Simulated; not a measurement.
**CH4ClIOZr: one molecule under many settings**

How do the results and run time of CH4ClIOZr respond when the settings are drawn wide?

Method: the settings change from run to run; program: unnamed code, Gaussian basis.

1 further run of the same task is left out (for a known fault of the program). Runs told in other sessions of the task aren't counted.

## Step 1: The relaxed structure

An earlier PBE0-D4 in a triple-zeta def2 set relaxation fixed the geometry. Zr, I take a core potential in def2 sets; no spin-orbit term is included.

SMILES `[CH3][Zr]([OH])([Cl])[I]`, 9 atoms, charge 0, spin multiplicity 1.

Atoms are counted from 1 here; the program's logs count them from 0.

Bond lengths: C1–Zr2 2.189 Å, C1–H6 1.096 Å, C1–H7 1.096 Å, C1–H8 1.096 Å, Zr2–O3 1.887 Å, Zr2–Cl4 2.346 Å, Zr2–I5 2.727 Å, O3–H9 0.954 Å. Angles: Zr2–C1–H6 110.0°, Zr2–C1–H7 111.0°, Zr2–C1–H8 110.8°, H6–C1–H7 108.3°, H6–C1–H8 108.4°, H7–C1–H8 108.2°, C1–Zr2–O3 104.5°, C1–Zr2–Cl4 106.1°, C1–Zr2–I5 106.7°, O3–Zr2–Cl4 112.4°, O3–Zr2–I5 112.4°, Cl4–Zr2–I5 113.9°, Zr2–O3–H9 168.9°.

## Step 2: PBE0/def2-SVP

This run has high accuracy.

Input file in.yaml:

```yaml
crystal:
  periodic: [false, false, false]
  atoms:
    - {symbol: C, position_ang: [-0.885728, -0.333675, 1.056113]}
    - {symbol: Zr, position_ang: [0.214252, 0.052672, -0.796764]}
    - {symbol: O, position_ang: [1.939093, 0.561353, -0.226379]}
    - {symbol: Cl, position_ang: [0.226033, -1.971825, -1.981435]}
    - {symbol: I, position_ang: [-1.095077, 2.074078, -2.075752]}
    - {symbol: H, position_ang: [-1.914898, -0.632260, 0.825415]}
    - {symbol: H, position_ang: [-0.414548, -1.137221, 1.633120]}
    - {symbol: H, position_ang: [-0.919334, 0.564147, 1.683211]}
    - {symbol: H, position_ang: [2.850207, 0.822730, -0.117539]}
basis:
  gaussian: {orbitals: def2-SVP}
hamiltonian: {xc: {name: PBE0}}
accuracy: high
output: {forces: true}
```

Started as:

```
$ dft run in.yaml --threads 4 --pin off --events-out ev --progress --plain --max-ram 10444MiB
```

What it wrote (excerpt; [...] marks lines left out):

```text
Functional definition: PBE0
  name "PBE0"
  cite "Adamo & Barone, J. Chem. Phys. 110, 6158 (1999) doi:10.1063/1.478522"
  cite "Perdew, Burke & Ernzerhof, Phys. Rev. Lett. 77, 3865 (1996) doi:10.1103/PhysRevLett.77.3865"
  parent pbe
[...]
2830 factors; integrals over basis functions are off by at most 8.9e-9 eV
[...]
mean field -25045.31140824 eV, -920.3982179309 hartree, gradient 7.3e-8 eV, S^2 0.000000; 0 other end points of the search recorded, 0 dependent functions left out
[...]
reference -25045.31141348 eV, -920.3982181234 hartree; 36, 36 occupied and 87, 87 virtual orbitals, 2830 factors
Total energy: -25045.31141348 eV, -920.3982181234 hartree
Atom 0 at    -0.885728    -0.333675     1.056113 Å, force     0.149679     0.050358    -0.262789 eV/Å
Atom 1 at     0.214252     0.052672    -0.796764 Å, force    -0.018345     0.031287     0.060322 eV/Å
Atom 2 at     1.939093     0.561353    -0.226379 Å, force    -0.183404    -0.041437    -0.039675 eV/Å
Atom 3 at     0.226033    -1.971825    -1.981435 Å, force     0.000161    -0.101540    -0.056639 eV/Å
Atom 4 at    -1.095077     2.074078    -2.075752 Å, force    -0.026347     0.048390    -0.024591 eV/Å
Atom 5 at    -1.914898    -0.632260     0.825415 Å, force    -0.276102    -0.080266    -0.055706 eV/Å
Atom 6 at    -0.414548    -1.137221     1.633120 Å, force     0.127956    -0.213517     0.157167 eV/Å
Atom 7 at    -0.919334     0.564147     1.683211 Å, force    -0.007289     0.242437     0.171631 eV/Å
Atom 8 at     2.850207     0.822730    -0.117539 Å, force     0.233691     0.064289     0.050281 eV/Å
Dipole moment:     0.464802     0.091623     0.387787 e Å
```

Wall time 8.5 s (4 threads of Arm Neoverse V1, shared host); peak memory 0.68 GiB.

Largest force 0.307 eV/Å, dipole 2.94 D.

## Step 3: wB97X/def2-mTZVPP

This run has atoms shaken by 0.15 Å, finite nuclei, the search for lower states set to off.

Input file in.yaml:

```yaml
crystal:
  periodic: [false, false, false]
  atoms:
    - {symbol: C, position_ang: [-0.594917, -0.079664, 0.986789]}
    - {symbol: Zr, position_ang: [0.153114, -0.201907, -0.889490]}
    - {symbol: O, position_ang: [1.788537, 0.379078, -0.146003]}
    - {symbol: Cl, position_ang: [0.137925, -2.324839, -1.882821]}
    - {symbol: I, position_ang: [-1.150023, 1.755491, -1.874741]}
    - {symbol: H, position_ang: [-1.787614, -0.549686, 0.776908]}
    - {symbol: H, position_ang: [-0.647507, -1.130232, 1.690521]}
    - {symbol: H, position_ang: [-0.699468, 0.599197, 1.653887]}
    - {symbol: H, position_ang: [2.970895, 0.864243, -0.143768]}
basis:
  gaussian: {orbitals: def2-mTZVPP, nuclear_model: gaussian}
hamiltonian: {xc: {name: wB97X}}
scf: {lower_state_search: off}
output: {forces: true}
```

The command is unchanged.

What it wrote (excerpt; [...] marks lines left out):

```text
Functional definition: wB97X
  name "wB97X"
  cite "Chai & Head-Gordon, J. Chem. Phys. 128, 084106 (2008) doi:10.1063/1.2834918"
  cite "Becke, J. Chem. Phys. 107, 8554 (1997) doi:10.1063/1.475007"
[...]
  # The coefficients of nought are those of the uniform gas.
[...]
      + exact_x_lr(omega)
[...]
      + integral(e_c_pw_opposite_spin*poly(b97_u_opposite, 1, cos1, cos2, cos3, cos4))
[...]
1548 factors; integrals over basis functions are off by at most 1.1e-3 eV
403 factors; integrals over basis functions are off by at most 1.0e-5 eV
[...]
mean field -25054.55611228 eV, -920.7379545382 hartree, gradient 3.6e-6 eV, S^2 0.000000; 0 other end points of the search recorded, 0 dependent functions left out
[...]
reference -25054.55606291 eV, -920.7379527238 hartree; 36, 36 occupied and 123, 123 virtual orbitals, 1548 factors
Total energy: -25054.55606291 eV, -920.7379527238 hartree
Atom 0 at    -0.594917    -0.079664     0.986789 Å, force    -5.255869   -10.214250    -0.125200 eV/Å
Atom 1 at     0.153114    -0.201907    -0.889490 Å, force     2.291090    -1.166750    -0.120040 eV/Å
Atom 2 at     1.788537     0.379078    -0.146003 Å, force     7.387684     2.776202    -0.388423 eV/Å
Atom 3 at     0.137925    -2.324839    -1.882821 Å, force    -0.099454    -0.792279    -0.303669 eV/Å
Atom 4 at    -1.150023     1.755491    -1.874741 Å, force    -1.427851     2.262872    -1.478153 eV/Å
Atom 5 at    -1.787614    -0.549686     0.776908 Å, force     2.378506     2.077164    -0.099651 eV/Å
Atom 6 at    -0.647507    -1.130232     1.690521 Å, force     1.553487     2.414262    -1.687286 eV/Å
Atom 7 at    -0.699468     0.599197     1.653887 Å, force    -0.584903     5.191405     4.307387 eV/Å
Atom 8 at     2.970895     0.864243    -0.143768 Å, force    -6.242690    -2.548626    -0.104967 eV/Å
Dipole moment:     0.371929     0.256289     0.288534 e Å
Checks for a lower state left out: stability, starts, cluster_reference, orbital_swaps, neighbouring_geometries, increment
```

Run time: 6 s. Hardware: 4 threads of Arm Neoverse V1, shared host.

Largest force 11.488 eV/Å, dipole 2.57 D.

## Step 4: PBE/ANO-RCC-VTZP

This run has multiplicity 3, D3(BJ) dispersion.

Input file in.yaml:

```yaml
crystal:
  periodic: [false, false, false]
  atoms:
    - {symbol: C, position_ang: [-0.885728, -0.333675, 1.056113]}
    - {symbol: Zr, position_ang: [0.214252, 0.052672, -0.796764]}
    - {symbol: O, position_ang: [1.939093, 0.561353, -0.226379]}
    - {symbol: Cl, position_ang: [0.226033, -1.971825, -1.981435]}
    - {symbol: I, position_ang: [-1.095077, 2.074078, -2.075752]}
    - {symbol: H, position_ang: [-1.914898, -0.632260, 0.825415]}
    - {symbol: H, position_ang: [-0.414548, -1.137221, 1.633120]}
    - {symbol: H, position_ang: [-0.919334, 0.564147, 1.683211]}
    - {symbol: H, position_ang: [2.850207, 0.822730, -0.117539]}
basis:
  gaussian: {orbitals: ANO-RCC-VTZP}
magnetization: {spin_polarized: true, initial_magnetization: 2}
hamiltonian: {xc: {name: PBE}, dispersion: d3bj}
```

Same command.

What it wrote (excerpt; [...] marks lines left out):

```text
Functional definition: PBE
  name "PBE"
  cite "Perdew, Burke & Ernzerhof, Phys. Rev. Lett. 77, 3865 (1996) doi:10.1103/PhysRevLett.77.3865"
  parent pbe
[...]
2159 factors; their error is unknown
[...]
mean field -307228.72640573 eV, -11290.4474483005 hartree, gradient 2.4e-6 eV, S^2 2.004184; 10 other end points of the search recorded, 0 dependent functions left out
reference -307228.72649297 eV, -11290.4474515062 hartree; 65, 63 occupied and 221, 223 virtual orbitals, 2159 factors
Total energy: -307228.97097356 eV, -11290.4564360024 hartree
Relativity: scalar
```

Run time: 1.9 min. Hardware: 4 threads of Arm Neoverse V1, shared host; peak memory 2.2 GiB.

⟨S²⟩ 2.004.

## Step 5: B97M-V/def2-mTZVPP

Edit in.yaml of step 4 so:

```diff
@@ -13,4 +13,3 @@
 basis:
-  gaussian: {orbitals: ANO-RCC-VTZP}
-magnetization: {spin_polarized: true, initial_magnetization: 2}
-hamiltonian: {xc: {name: PBE}, dispersion: d3bj}
+  gaussian: {orbitals: def2-mTZVPP}
+hamiltonian: {xc: {name: B97M-V}}
```

Launched as before.

What it wrote (excerpt; [...] marks lines left out):

```text
Functional definition: B97M-V
  name "B97M-V"
  cite "Mardirossian & Head-Gordon, J. Chem. Phys. 142, 074111 (2015) doi:10.1063/1.4907719"
  cite "Becke, J. Chem. Phys. 107, 8554 (1997) doi:10.1063/1.475007"
  cite "Vydrov & Van Voorhis, J. Chem. Phys. 133, 244103 (2010) doi:10.1063/1.3521275"
  # Of w^i u^j: cxij and so on, Table III.
[...]
  gx(w, u) = cx00 + cx01*u + cx02*u^2 + (cx10 + cx11*u)*w
  gss(w, u) = css00 + css02*u^2 + css10*w + (css32*w^3 + css42*w^4)*u^2
  gos(w, u) = cos00 + cos01*u + cos03*u^3 + cos10*w + cos32*w^3*u^2
[...]
      + integral(e_c_pw_mod_opposite_spin*gos(b97_w_opposite, b97_u_opposite)) + vv10(b, c)
1463 factors; their error is unknown
[...]
mean field -25054.97690547 eV, -920.7534184027 hartree, gradient 1.4e-5 eV, S^2 0.000000; 0 other end points of the search recorded, 0 dependent functions left out
reference -25054.97699539 eV, -920.7534217072 hartree; 36, 36 occupied and 123, 123 virtual orbitals, 1463 factors
Total energy: -25054.97699539 eV, -920.7534217072 hartree
```

Wall time 9 s (4 threads of Arm Neoverse V1, shared host).

## Step 6: SPW92/def2-SVP

This run has finite nuclei.

Edit in.yaml of step 5 so:

```diff
@@ -13,3 +13,3 @@
 basis:
-  gaussian: {orbitals: def2-mTZVPP}
-hamiltonian: {xc: {name: B97M-V}}
+  gaussian: {orbitals: def2-SVP, nuclear_model: gaussian}
+hamiltonian: {xc: {name: SPW92}}
```

Launched as before.

What it wrote:

```text
Functional definition: SPW92
  name "SPW92"
  cite "Dirac, Proc. Camb. Phil. Soc. 26, 376 (1930) doi:10.1017/S0305004100016108"
  cite "Slater, Phys. Rev. 81, 385 (1951) doi:10.1103/PhysRev.81.385"
  cite "Perdew & Wang, Phys. Rev. B 45, 13244 (1992) doi:10.1103/PhysRevB.45.13244"
  exchange = slater_x
  correlation = pw_c
1322 factors; their error is unknown
mean field evaluation 1: about -24957.7860 eV, gradient 8.4e1 eV
mean field evaluation 2: about -24831.7338 eV, gradient 2.3e2 eV
mean field evaluation 4: about -24969.5501 eV, gradient 3.6e1 eV
mean field evaluation 8: about -24973.0081 eV, gradient 5.5e-1 eV
mean field evaluation 16: about -24972.9727 eV, gradient 5.8e-4 eV
mean field -24972.97268011 eV, -917.7398187053 hartree, gradient 4.1e-5 eV, S^2 0.000000; 0 other end points of the search recorded, 0 dependent functions left out
reference -24972.97275974 eV, -917.7398216314 hartree; 36, 36 occupied and 87, 87 virtual orbitals, 1322 factors
Total energy: -24972.97275974 eV, -917.7398216314 hartree
```

Wall time 0.85 s (4 threads of Arm Neoverse V1, shared host).

## Step 7: SVWN5/STO-3G

Set apart from the defaults: atoms shaken by 0.08 Å, high accuracy.

Input file in.yaml:

```yaml
crystal:
  periodic: [false, false, false]
  atoms:
    - {symbol: C, position_ang: [-0.954856, -0.431215, 1.132721]}
    - {symbol: Zr, position_ang: [0.153574, 0.014666, -0.706439]}
    - {symbol: O, position_ang: [1.976595, 0.577101, -0.316071]}
    - {symbol: Cl, position_ang: [0.338765, -1.960803, -2.033913]}
    - {symbol: I, position_ang: [-1.094937, 1.982618, -2.050686]}
    - {symbol: H, position_ang: [-1.925370, -0.602171, 0.898057]}
    - {symbol: H, position_ang: [-0.214924, -1.187751, 1.604210]}
    - {symbol: H, position_ang: [-0.885512, 0.539429, 1.671439]}
    - {symbol: H, position_ang: [2.945335, 0.783369, -0.088616]}
basis:
  gaussian: {orbitals: STO-3G}
hamiltonian: {xc: {name: SVWN5}}
accuracy: high
output: {forces: true}
```

Same command.

What it wrote (excerpt; [...] marks lines left out):

```text
Functional definition: SVWN5
  name "SVWN5"
  cite "Dirac, Proc. Camb. Phil. Soc. 26, 376 (1930) doi:10.1017/S0305004100016108"
  cite "Slater, Phys. Rev. 81, 385 (1951) doi:10.1103/PhysRev.81.385"
  cite "Vosko, Wilk & Nusair, Can. J. Phys. 58, 1200 (1980) doi:10.1139/p80-159"
[...]
1420 factors; integrals over basis functions are off by at most 2.0e-8 eV
[...]
mean field -296997.79613222 eV, -10914.4676955225 hartree, gradient 4.7e-8 eV, S^2 0.000000; 0 other end points of the search recorded, 0 dependent functions left out
[...]
reference -296997.79613503 eV, -10914.4676956257 hartree; 64, 64 occupied and 13, 13 virtual orbitals, 1420 factors
Total energy: -296997.79613503 eV, -10914.4676956257 hartree
Atom 0 at    -0.954856    -0.431215     1.132721 Å, force     6.194516     1.352136     1.129671 eV/Å
Atom 1 at     0.153574     0.014666    -0.706439 Å, force     3.643847     0.693186    -1.638230 eV/Å
Atom 2 at     1.976595     0.577101    -0.316071 Å, force    -3.662402    -1.107525    -0.352383 eV/Å
Atom 3 at     0.338765    -1.960803    -2.033913 Å, force    -0.230550     1.257260     0.956552 eV/Å
Atom 4 at    -1.094937     1.982618    -2.050686 Å, force     0.422526    -0.741173     0.571863 eV/Å
Atom 5 at    -1.925370    -0.602171     0.898057 Å, force    -4.011078    -1.748367    -0.447321 eV/Å
Atom 6 at    -0.214924    -1.187751     1.604210 Å, force    -2.143763     0.784348    -0.355884 eV/Å
Atom 7 at    -0.885512     0.539429     1.671439 Å, force    -0.004096    -0.453058     0.218136 eV/Å
Atom 8 at     2.945335     0.783369    -0.088616 Å, force    -0.208998    -0.036806    -0.082405 eV/Å
Dipole moment:     0.563279     0.275895     0.526748 e Å
```

Wall time 3.2 s (4 threads of Arm Neoverse V1, shared host).

Largest force 6.440 eV/Å, dipole 3.93 D.

## Step 8: wB97/STO-3G

Set apart from the defaults: unrestricted orbitals, a point charge of 1.00 e beside it, the search for lower states set to full.

Input file in.yaml:

```yaml
crystal:
  periodic: [false, false, false]
  atoms:
    - {symbol: C, position_ang: [-0.885728, -0.333675, 1.056113]}
    - {symbol: Zr, position_ang: [0.214252, 0.052672, -0.796764]}
    - {symbol: O, position_ang: [1.939093, 0.561353, -0.226379]}
    - {symbol: Cl, position_ang: [0.226033, -1.971825, -1.981435]}
    - {symbol: I, position_ang: [-1.095077, 2.074078, -2.075752]}
    - {symbol: H, position_ang: [-1.914898, -0.632260, 0.825415]}
    - {symbol: H, position_ang: [-0.414548, -1.137221, 1.633120]}
    - {symbol: H, position_ang: [-0.919334, 0.564147, 1.683211]}
    - {symbol: H, position_ang: [2.850207, 0.822730, -0.117539]}
basis:
  gaussian: {orbitals: STO-3G, point_charges: [{charge: 1.00, position_ang: [7.155, -0.182, -0.999]}]}
magnetization: {spin_polarized: true, initial_magnetization: 0}
hamiltonian: {xc: {name: wB97}}
scf: {lower_state_search: full}
output: {forces: true}
```

Same command.

What it wrote (excerpt; [...] marks lines left out):

```text
Functional definition: wB97
  name "wB97"
  cite "Chai & Head-Gordon, J. Chem. Phys. 128, 084106 (2008) doi:10.1063/1.2834918"
  cite "Becke, J. Chem. Phys. 107, 8554 (1997) doi:10.1063/1.475007"
[...]
  # The coefficients of nought are those of the uniform gas.
[...]
      + integral(e_c_pw_opposite_spin*poly(b97_u_opposite, 1, cos1, cos2, cos3, cos4))
910 factors; integrals over basis functions are off by at most 8.0e-5 eV
283 factors; integrals over basis functions are off by at most 2.5e-6 eV
[...]
mean field -297366.63277092 eV, -10928.0221919882 hartree, gradient 2.4e-5 eV, S^2 0.000000; 5 other end points of the search recorded, 0 dependent functions left out
[...]
reference -297366.63276383 eV, -10928.0221917277 hartree; 64, 64 occupied and 13, 13 virtual orbitals, 910 factors
Total energy: -297366.63276383 eV, -10928.0221917277 hartree
Atom 0 at    -0.885728    -0.333675     1.056113 Å, force     0.006586    -0.026664     0.210790 eV/Å
Atom 1 at     0.214252     0.052672    -0.796764 Å, force     0.795192     1.098512    -0.742558 eV/Å
Atom 2 at     1.939093     0.561353    -0.226379 Å, force    -4.205472    -1.310123    -1.025005 eV/Å
Atom 3 at     0.226033    -1.971825    -1.981435 Å, force     0.153775     0.427688     0.222140 eV/Å
Atom 4 at    -1.095077     2.074078    -2.075752 Å, force     0.712407    -0.944463     0.583082 eV/Å
Atom 5 at    -1.914898    -0.632260     0.825415 Å, force    -0.113405    -0.038531     0.042850 eV/Å
Atom 6 at    -0.414548    -1.137221     1.633120 Å, force    -0.033182    -0.087069     0.142150 eV/Å
Atom 7 at    -0.919334     0.564147     1.683211 Å, force    -0.064779     0.053167     0.141022 eV/Å
Atom 8 at     2.850207     0.822730    -0.117539 Å, force     2.658292     0.867482     0.457674 eV/Å
Dipole moment:     0.554517     0.233377     0.434131 e Å
```

It took 18 s on 4 threads of Arm Neoverse V1, shared host.

Largest force 4.523 eV/Å, dipole 3.56 D, ⟨S²⟩ 0.000.

## Step 9: PBE0-DH/x2c-TZVPPall

Options: atoms shaken by 0.03 Å, high accuracy, the search for lower states set to off.

Input file in.yaml:

```yaml
crystal:
  periodic: [false, false, false]
  atoms:
    - {symbol: C, position_ang: [-0.920269, -0.366915, 1.051962]}
    - {symbol: Zr, position_ang: [0.230457, -0.012636, -0.860577]}
    - {symbol: O, position_ang: [1.981480, 0.574528, -0.171652]}
    - {symbol: Cl, position_ang: [0.223819, -2.008627, -2.005230]}
    - {symbol: I, position_ang: [-1.095958, 2.067829, -2.058663]}
    - {symbol: H, position_ang: [-1.933457, -0.666470, 0.829943]}
    - {symbol: H, position_ang: [-0.436801, -1.096744, 1.625398]}
    - {symbol: H, position_ang: [-0.931692, 0.588714, 1.627266]}
    - {symbol: H, position_ang: [2.818019, 0.803436, -0.111963]}
basis:
  gaussian: {orbitals: x2c-TZVPPall}
hamiltonian: {xc: {name: PBE0-DH}}
accuracy: high
scf: {lower_state_search: off}
```

Launched as before.

What it wrote (excerpt; [...] marks lines left out):

```text
Functional definition: PBE0-DH
  name "PBE0-DH"
  cite "Brémond & Adamo, J. Chem. Phys. 135, 024106 (2011) doi:10.1063/1.3604569"
  cite "Perdew, Burke & Ernzerhof, Phys. Rev. Lett. 77, 3865 (1996) doi:10.1103/PhysRevLett.77.3865"
[...]
4978 factors; integrals over basis functions are off by at most 1.2e-7 eV
[...]
mean field -307227.90319436 eV, -11290.4171958406 hartree, gradient 5.4e-8 eV, S^2 0.000000; 0 other end points of the search recorded, 0 dependent functions left out
39 core orbitals not correlated: weight in the atoms' cores, before any rotation towards them, 1.000 or more for the frozen orbitals, at most 0.000 for the correlated occupied ones
reference -307227.90319768 eV, -11290.4171959623 hartree; 25, 25 occupied and 235, 235 virtual orbitals, 4978 factors
second order -48.42249201 eV of doubles, -0.00000000 eV of singles
Total energy: -307233.95600918 eV, -11290.6396326823 hartree
Relativity: scalar
Checks for a lower state left out: stability, starts, cluster_reference, orbital_swaps, neighbouring_geometries, increment
```

It took 35 s on 4 threads of Arm Neoverse V1, shared host; peak memory 2.4 GiB.

## Step 10: All runs side by side

| level | charge | multiplicity | geometry | functions | energy (eV) | time |
| --- | --- | --- | --- | --- | --- | --- |
| PBE0/def2-SVP | 0 | 1 | relaxed | 123 | -25045.311 | 8.5 s |
| wB97X/def2-mTZVPP | 0 | 1 | shaken | 159 | -25054.556 | 6 s |
| PBE/ANO-RCC-VTZP | 0 | 3 | relaxed | 286 | -307228.971 | 1.9 min |
| B97M-V/def2-mTZVPP | 0 | 1 | relaxed | 159 | -25054.977 | 9 s |
| SPW92/def2-SVP | 0 | 1 | relaxed | 123 | -24972.973 | 0.85 s |
| SVWN5/STO-3G | 0 | 1 | shaken | 77 | -296997.796 | 3.2 s |
| wB97/STO-3G | 0 | 1 | relaxed, point charge | 77 | -297366.633 | 18 s |
| PBE0-DH/x2c-TZVPPall | 0 | 1 | shaken | 299 | -307233.956 | 35 s |

## Step 11: Results

| quantity | value |
| --- | --- |
| runs | 8 |
| quickest | SPW92/def2-SVP, 0.85 s |
| slowest | PBE/ANO-RCC-VTZP, 1.9 min |
| spread of total energies, same state and geometry | 82.0 eV |

What this shows: PBE/ANO-RCC-VTZP took 137 times as long as SPW92/def2-SVP. The jobs differ in tasks and options as well as level. At the PBE0-D4/def2-TZVP geometry and in the same state, the sound runs without point charges leave forces up to 0.31 eV/Å (PBE0/def2-SVP), against 11.5 eV/Å where the atoms were moved.
